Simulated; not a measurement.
Crystal: SrMg.

```
Sr Mg
1.0
     3.90000    0.00000    0.00000
     0.00000    3.90000    0.00000
     0.00000    0.00000    3.90000
Sr Mg
1 1
Direct
  0.50000 0.50000 0.50000
  0.00000 0.00000 0.00000
```

```yaml
Program: an electronic-structure code
Task: single point
Functional: PBEsol
Potentials_or_basis: built-in PAW
Cutoff: "420 eV (not typed: the program's choice for these potentials)"
k_mesh: 7 × 7 × 7
Occupations: fermi-dirac, width 0.05 eV
Spin: no spin polarisation
```

On this cell: pressure 5.0 GPa; largest force zero by symmetry; band gap on the k mesh none (metal or under the smearing width).

The same run follows on a disturbed copy (atoms moved at random, drawn with an rms of 0.05 Å):

```
Sr Mg
1.0
     3.90000    0.00000    0.00000
     0.00000    3.90000    0.00000
     0.00000    0.00000    3.90000
Sr Mg
1 1
Direct
  0.49415 0.50113 0.50580
  0.99787 0.00699 0.98499
```

Task: What does the disturbed cell give?

Result: The energy (extrapolated to zero smearing) moves by +5.8 meV/atom; pressure 5.1 GPa; largest force 0.270 eV/Å; band gap on the k mesh none (metal or under the smearing width).

Forces in eV/Å, atoms in the order of the input:
```
Sr   0.046  0.073 -0.256
Mg  -0.046 -0.073  0.256
```

Stress tensor (GPa, compression positive):
```
 5.11  0.01 -0.02
 0.01  5.11 -0.04
-0.02 -0.04  5.02
```

Caveats: the PAW data sets come from PBE, with cores solved anew for the run's functional, which leaves a small shift of forces and pressure.

Time and hardware: of two timed runs behind this (PBEsol single point; inputs of 2 atoms), the shorter took 0.39 s of wall time and the longer 2.9 s, on 2 threads of Intel Xeon 6975P-C (Granite Rapids). Launch command: `dft run input.yaml --threads 2 --pin off --max-ram 5632MiB --backend cpu --events-out ev --progress --plain --runs-dir out`. The hosts were shared with other jobs. The program was a development build.
